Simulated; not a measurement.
**BeSe (F-43m): how the settings move a single-point run**

Aim: see which settings change the result for BeSe (F-43m), by how much, and at what cost.

Method: reference: DFT PBE, scalar-relativistic, plane waves, PAW.

## 1. The system as given

Symmetry: F-43m, No. 216, cubic system. Conventional cell: a = 5.070 Å, b = 5.070 Å, c = 5.070 Å, α = 90.00°, β = 90.00°, γ = 90.00°. Around Be (site symmetry -43m) lie 4 Se at 2.20 Å. Se (site symmetry -43m) has 4 Be at 2.20 Å in its first shell of neighbours.

As a file:

```
CELL_PARAMETERS angstrom
0.00000 2.53500 2.53500
2.53500 0.00000 2.53500
2.53500 2.53500 0.00000
ATOMIC_POSITIONS crystal
Be 0.00000 0.00000 0.00000
Se 0.75000 0.75000 0.75000
```

## 2. The reference run

input.yaml reads:

```yaml
crystal:
  lattice:
    - [0.0, 2.535001018, 2.535001018]
    - [2.535001018, 0.0, 2.535001018]
    - [2.535001018, 2.535001018, 0.0]
  atoms:
    - { symbol: Be, position: [0.0, 0.0, 0.0] }
    - { symbol: Se, position: [0.75, 0.75, 0.75] }
basis:
  ecutwfc: 420
  ecutrho_ratio: 4
kpoints:
  mp_grid: { grid: [8, 8, 8] }
hamiltonian:
  xc: pbe
scf:
  occupations: { method: gaussian, width: 0.05 }
output:
  forces: true
  stress: true
  eigenvalues: true
```

Command:

```
dft run input.yaml --threads 4 --pin off --max-ram 8192MiB --backend cpu --events-out ev --progress --plain --runs-dir out
```

From the output:

```text
[...]
Basis set: ecut = 420 eV, 609 PW (Γ), exchange–correlation on 48×48×48 points (8 copies of the dense FFT grid, shifted against one another)
[...]
k-points: 29 of 512 (time reversal used)
[...]
SCF iter   1: F=—  HF=-5563.403517 eV  |F-HF|=—  |Δ(HF+E_count)|=         —  Δρ=5.20e-4  dr2=6.26e-5  ethr=1.77e-3  ⟨swp⟩=6.0  Hψ=2295  notcnv=0
preconditioner: auto → none  [insulator: Δε(μ)=2.533 eV  Ē_g=12.417 eV  σ=0.050 eV  W_gap=1.00  n_scr=8 (ndim 8)  ℏωp=18.4 eV  f_vac=0.008  D(μ)=0.00/eV (n_scr^D=0)  ε∞_Penn≈3.2]
SCF iter   2: F=—  HF=-5563.403507 eV  |F-HF|=—  |Δ(HF+E_count)|=   9.71e-6  Δρ=3.90e-4  dr2=5.63e-5  ethr=3.48e-7  ⟨swp⟩=2.0  Hψ=868  notcnv=0
[...]
SCF iter   5: F=-5563.403515 eV  HF=-5563.403515 eV  |F-HF|=7.93e-8  |Δ(HF+E_count)|=   4.30e-7  Δρ=1.40e-5  dr2=8.12e-8  ethr=5.29e-9  ⟨swp⟩=2.8  Hψ=603  notcnv=0
SCF iter   6: F=-5563.403515 eV  HF=-5563.403515 eV  |F-HF|=6.00e-9  |Δ(HF+E_count)|=   1.87e-8  Δρ=3.68e-6  dr2=6.30e-9  ethr=4.51e-10  ⟨swp⟩=2.3  Hψ=1342  notcnv=0
[...]
SCF converged after 6 iterations
Free energy (F): -5563.403515 eV
[...]
E sigma→0 (E₀):  -5563.403515 eV
Fermi energy:    8.825079 eV
[...]
  P = ⅓ Tr σ = 5.3630 GPa (53.630 kbar)
[...]
```

Run time: 0.58 s. Hardware: 4 threads of Arm Neoverse V2, shared host; peak memory 0.29 GiB.

## 3. Changed: mixing.algorithm broyden, mixing.beta 0.3, mixing.ndim 2

Changes to input.yaml since step 2:

```diff
@@ -17,2 +17,3 @@
   occupations: { method: gaussian, width: 0.05 }
+  mixing: { algorithm: broyden, beta: 0.3, ndim: 2 }
 output:
@@ -20,2 +21 @@
   stress: true
-  eigenvalues: true
```

Command:

```
dft run input.yaml --threads 4 --pin off --max-ram 8192MiB --backend cpu --events-out ev --progress --plain --runs-dir out
```

The log of the run (excerpt; [...] marks lines left out):

```text
Warning: RAYON_NUM_THREADS=4 ignored (pool sized by the plan → 4); use --threads N
[...]
Pseudopotentials: kind: paw
Pseudopotential: Be, paw, valence charge 2, recommended cutoff 420 eV (normal), Be.paw
Pseudopotential: Se, paw, valence charge 16, recommended cutoff 420 eV (normal), Se.paw
Functional definition: PBE
[...]
Crystal: 2 atoms, lattice volume = 32.581 Å³
Basis set: ecut = 420 eV, 609 PW (Γ), exchange–correlation on 48×48×48 points (8 copies of the dense FFT grid, shifted against one another)
Bands: 13, of which v1, the nominal top of the filled ones, is band 9 counted from 1 (8 counted from 0)
Symmetry: 24 space group operations
Space group: F-43m (ITA 216), of the structure as read, at distance tolerance 3.2e-5 Å
k-points: 29 of 512 (time reversal used)
[...]
SCF iter   1: F=—  HF=-5563.403543 eV  |F-HF|=—  |Δ(HF+E_count)|=         —  Δρ=5.20e-4  dr2=6.28e-5  ethr=1.77e-3  ⟨swp⟩=6.0  Hψ=2295  notcnv=0
[...]
SCF iter   7: F=-5563.403515 eV  HF=-5563.403515 eV  |F-HF|=7.39e-8  |Δ(HF+E_count)|=   6.76e-8  Δρ=1.40e-5  dr2=1.80e-8  ethr=2.42e-10  ⟨swp⟩=4.0  Hψ=1197  notcnv=0
[...]
SCF converged after 7 iterations
Stability not checked: this state was not tested for a lower state beside it, because the mixer in use, unlike msr1, does not test its closes by its own steps (another_mixer; see scf.mixing.algorithm and scf.lower_state_search)
Free energy (F): -5563.403515 eV
[...]
E sigma→0 (E₀):  -5563.403515 eV
Fermi energy:    8.825113 eV
[...]
--- Forces (eV/Å), atoms counted from 1 ---
  atom   1  Be    -0.00000000     0.00000000     0.00000000
  atom   2  Se     0.00000000     0.00000000    -0.00000000
[...]
--- Stress (GPa, compression-positive) ---
        5.363038       0.000000      -0.000000
        0.000000       5.363038       0.000000
       -0.000000       0.000000       5.363038
  P = ⅓ Tr σ = 5.3630 GPa (53.630 kbar)
```

It took 0.62 s on 4 threads of Arm Neoverse V2, shared host; peak memory 0.29 GiB.

The changed mixing doesn't alter the result here (within 0.5 meV/atom). Cost: 7 SCF cycles against 6.

## 4. Changing settings: basis.precision f64, occupations.method methfessel_paxton, eigensolver.kind davidson

Changes to input.yaml since step 2:

```diff
@@ -11,2 +11,3 @@
   ecutrho_ratio: 4
+  precision: f64
 kpoints:
@@ -16,3 +17,4 @@
 scf:
-  occupations: { method: gaussian, width: 0.05 }
+  occupations: { method: methfessel_paxton, width: 0.05 }
+  eigensolver: { kind: davidson }
 output:
@@ -20,2 +22 @@
   stress: true
-  eigenvalues: true
```

Command:

```
dft run input.yaml --threads 4 --pin off --max-ram 8192MiB --backend cpu --events-out ev --progress --plain --runs-dir out
```

The log of the run (excerpt; [...] marks lines left out):

```text
Warning: RAYON_NUM_THREADS=4 ignored (pool sized by the plan → 4); use --threads N
[...]
[... 4 set-up lines as earlier in the session ...]
[...]
Crystal: 2 atoms, lattice volume = 32.581 Å³
Basis set: ecut = 420 eV, 609 PW (Γ), exchange–correlation on 48×48×48 points (8 copies of the dense FFT grid, shifted against one another)
Bands: 13, of which v1, the nominal top of the filled ones, is band 9 counted from 1 (8 counted from 0)
[... 2 set-up lines as earlier in the session ...]
k-points: 29 of 512 (time reversal used)
[...]
SCF converged after 4 iterations
Stability not checked: this state was not tested for a lower state beside it, because cold or Methfessel-Paxton smearing, or corrected tetrahedra, fill the levels in a way that the test cannot read (fill_not_monotonic; see scf.lower_state_search)
Free energy (F): -5563.403515 eV
[...]
E sigma→0 (E₀):  -5563.403515 eV
Fermi energy:    8.825182 eV
Step filling:    the computed levels leave a gap of 2.5356 eV = 50.7 smearing widths at the electron count; against every level under it full and every level over it empty, smearing changes F+E_penalty+E_count by +1.01e-280 meV and its σ→0 estimate by -3.25e-278 meV
[...]
--- Forces (eV/Å), atoms counted from 1 ---
  atom   1  Be    -0.00000000     0.00000000    -0.00000000
  atom   2  Se     0.00000000     0.00000000    -0.00000000
[...]
--- Stress (GPa, compression-positive) ---
        5.362011       0.000000      -0.000000
        0.000000       5.362011       0.000000
       -0.000000       0.000000       5.362011
  P = ⅓ Tr σ = 5.3620 GPa (53.620 kbar)
```

It took 0.45 s on 4 threads of Arm Neoverse V2, shared host; peak memory 0.28 GiB.

The changed input (arithmetic precision, smearing and solver) leaves the energy the same to the digits printed. Cost: 4 SCF cycles against 6.

## 5. Changed: xc r2scan

Changes to input.yaml since step 2:

```diff
@@ -14,3 +14,3 @@
 hamiltonian:
-  xc: pbe
+  xc: r2scan
 scf:
@@ -20,2 +20,5 @@
   stress: true
-  eigenvalues: true
+  write_density: true
+  write_potential: true
+  elf: true
+  volumetric_format: npy
```

Command:

```
dft run input.yaml --threads 4 --pin off --max-ram 8192MiB --backend cpu --events-out ev --progress --plain --runs-dir out
```

The log of the run (excerpt; [...] marks lines left out):

```text
Warning: basis.ecutwfc = 420 eV is below the records' recommended 500 eV, and the density's cutoff is lower with it unless basis.ecutrho_ratio is high enough to keep the records' density cutoff: compare with a run at a higher cutoff
Warning: basis.ecutrho_ratio = 4 (ecutrho = 1680 eV) is below the records' recommended 2000 eV
Warning: RAYON_NUM_THREADS=4 ignored (pool sized by the plan → 4); use --threads N
[...]
[... 1 set-up line as earlier in the session ...]
Pseudopotential: Be, paw, valence charge 2, recommended cutoff 500 eV (meta_gga), Be.paw
Pseudopotential: Se, paw, valence charge 16, recommended cutoff 500 eV (meta_gga), Se.paw
Functional definition: r2SCAN
[...]
Crystal: 2 atoms, lattice volume = 32.581 Å³
Basis set: ecut = 420 eV, 609 PW (Γ), exchange–correlation on 96×96×96 points (64 copies of the dense FFT grid, shifted against one another)
Bands: 13, of which v1, the nominal top of the filled ones, is band 9 counted from 1 (8 counted from 0)
[... 2 set-up lines as earlier in the session ...]
k-points: 29 of 512 (time reversal used)
[...]
SCF iter   1: F=—  HF=-5573.258435 eV  |F-HF|=—  |Δ(HF+E_count)|=         —  Δρ=5.28e-3  dr2=1.34e-2  dr2_τ=2.80e-2  ethr=1.77e-3  ⟨swp⟩=5.9  Hψ=2301  notcnv=0
[...]
SCF iter   6: F=-5573.314159 eV  HF=-5573.314159 eV  |F-HF|=2.10e-8  |Δ(HF+E_count)|=   1.40e-7  Δρ=8.07e-6  dr2=1.77e-8  dr2_τ=2.79e-10  ethr=5.56e-10  ⟨swp⟩=8.3  Hψ=2395  notcnv=0
[...]
SCF converged after 6 iterations
Free energy (F): -5573.314159 eV
[...]
E sigma→0 (E₀):  -5573.314159 eV
Fermi energy:    8.822085 eV
[...]
--- Forces (eV/Å), atoms counted from 1 ---
  atom   1  Be    -0.00000000     0.00000000     0.00000000
  atom   2  Se     0.00000000     0.00000000     0.00000000
[...]
--- Stress (GPa, compression-positive) ---
        4.775713       0.000000      -0.000000
       -0.000000       4.775713       0.000000
       -0.000000       0.000000       4.775713
  P = ⅓ Tr σ = 4.7757 GPa (47.757 kbar)
--- Band table (eV; the first three rows and the last of 29) ---
  k-point 0: bands = ["-40.1527", "-40.1527", "-40.1527", "-40.1433", "-40.1433", "-7.3170", "7.3192", "7.3192", "7.3192", "12.7919", "12.8987", "12.8987", "12.8987"]
[...]
```

Run time: 0.83 s. Hardware: 4 threads of Arm Neoverse V2, shared host; peak memory 0.35 GiB.

A change of functional puts the total energy on another scale; the pressure goes from 5.4 to 4.8 GPa and the gap on the mesh goes from 2.54 to 3.01 eV. The cutoff is under what these potentials recommend, as the log warns, so basis error is mixed in.

## 6. Comparison

```tsv
run	ending	energy change	pressure (GPa)	gap (eV)	force (eV/Å)	cycles	time
reference	converged	0	5.4	2.54	0.00	6	0.58 s
1: mixing.algorithm broyden, mixing.beta 0.3, mixing.ndim 2	converged	0.0 meV/atom	5.4	2.54	0.00	7	0.62 s
2: basis.precision f64, occupations.method methfessel_paxton, eigensolver.kind davidson	converged	0.0 meV/atom (σ→0)	5.4	2.54	0.00	4	0.45 s
3: xc r2scan	converged	not comparable	4.8	3.01	0.00	6	0.83 s
```

Times don't compare one to one where runs were asked for different outputs or read a saved state (see the inputs); cycles may leave out searches for a lower state.

Residual by cycle in the longest SCF loop of each run; runs are numbered as in the table. The quantity is the density residual dr2, in eV.

```tsv
cycle	reference	run 1	run 2	run 3
1	6.3e-5	6.3e-5	7.4e-5	0.0134
2	5.6e-5	6.3e-5	8.5e-6	0.00134
3	1.8e-6	4.3e-5	1.1e-6	1.5e-4
4	9.5e-7	4.2e-6	2.2e-8	4.1e-6
5	8.1e-8	1.1e-7	-	1.8e-7
6	6.3e-9	4.3e-8	-	1.8e-8
7	-	1.8e-8	-	-
```

What this shows: Of the converged runs whose energies compare with the reference's, none moves it noticeably. Run 3 ran under the cutoff that the potentials recommend, as the log warns, so basis error is mixed into its values.

These are semilocal Kohn-Sham gaps, which aren't the measured quantity. Such gaps usually fall short of the measured ones.
